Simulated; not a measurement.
**AlGeHO (triplet): inputs that go wrong at a displaced geometry (v1)**

1 input is run for AlGeHO (triplet) as typed; the log has to tell whether the result can be used and what must change.

Program: an electronic-structure code, Gaussian basis. Level of theory: the settings change from run to run. These are calculated values, not measurements.

24 further runs of the same task are left out: 6 that didn't finish, 18 set aside as unsound or not needed. Runs told in other sessions of the task aren't counted.

## (1) What is computed

The geometry is a PBE0/def2-TZVP stationary point (not a proven minimum) with its atoms shifted at random (size 0.040 Å). No spin-orbit coupling is included. The filled d shell of Ge may be among the frozen orbitals whatever the setting's name suggests.

4 atoms, charge 0, spin multiplicity 3.

Atoms are counted from 1 here; the program's logs count them from 0.

Bond lengths: Al1–Ge2 2.430 Å, Al1–O3 1.599 Å, O3–H4 0.985 Å. Angles: Ge2–Al1–O3 178.0°, Al1–O3–H4 170.7°.

Coordinates:

```xyz
4
AlGeHO
Al    0.0023   -0.0018   -0.4356
Ge    0.0015   -0.0180   -2.8659
O     0.0495    0.0413    1.1621
H    -0.0533   -0.0215    2.1395
```

## (2) Try 1

Input file in.yaml:

```yaml
crystal:
  periodic: [false, false, false]
  atoms:
    - {symbol: Al, position_ang: [0.002337, -0.001845, -0.435579]}
    - {symbol: Ge, position_ang: [0.001504, -0.017987, -2.865932]}
    - {symbol: O, position_ang: [0.049468, 0.041323, 1.162055]}
    - {symbol: H, position_ang: [-0.053309, -0.021491, 2.139457]}
basis:
  gaussian: {orbitals: cc-pVDZ}
magnetization: {spin_polarized: false, initial_magnetization: 2}
correlation: {method: sc_nevpt2, electrons: outside_noble_gas, active_space: {window: {electrons: 2, orbitals: 200}}}
accuracy: high
```

The run is started by

```sh
$ dft run in.yaml --threads 1 --pin off --events-out ev --progress --plain --max-ram 2393MiB
```

What it wrote:

```text
Functional definition: HF
  name "HF"
  cite "Fock, Z. Phys. 61, 126 (1930) doi:10.1007/BF01340294"
  parent pbe
  exchange = exact_x
  correlation = 0
1220 factors; integrals over basis functions are off by at most 1.0e-8 eV
mean field evaluation 1: about -65106.2415 eV, gradient 3.6e1 eV
mean field evaluation 2: about -65106.2749 eV, gradient 3.6e1 eV
mean field evaluation 4: about -65109.0383 eV, gradient 1.8e0 eV
mean field evaluation 8: about -65109.0680 eV, gradient 1.6e-1 eV
mean field evaluation 16: about -65109.0687 eV, gradient 3.3e-8 eV
mean field -65109.06870605 eV, -2392.7141424356 hartree, gradient 3.3e-8 eV, S^2 2.000000; 2 other end points of the search recorded, 0 dependent functions left out
reference -65109.06870605 eV, -2392.7141424356 hartree; 28, 26 occupied and 36, 38 virtual orbitals, 1220 factors
Error: 2 electrons in 200 orbitals form no window around the highest filled level of the reference
```

Wall time 2.6 s (1 thread of Arm Neoverse V1, shared host).

What is wrong: The run stopped with an error. The active window can't be built from these electrons and orbitals. Fix: choose counts that fit the spin, the electrons and the basis.

## (3) How the runs ended

| try | level | ended | cause | time |
| --- | --- | --- | --- | --- |
| 1 | NEVPT2(2,200)/cc-pVDZ | stopped by an error | the active window can't be built from these electrons and orbitals | 2.6 s |

1 stopped by an error.
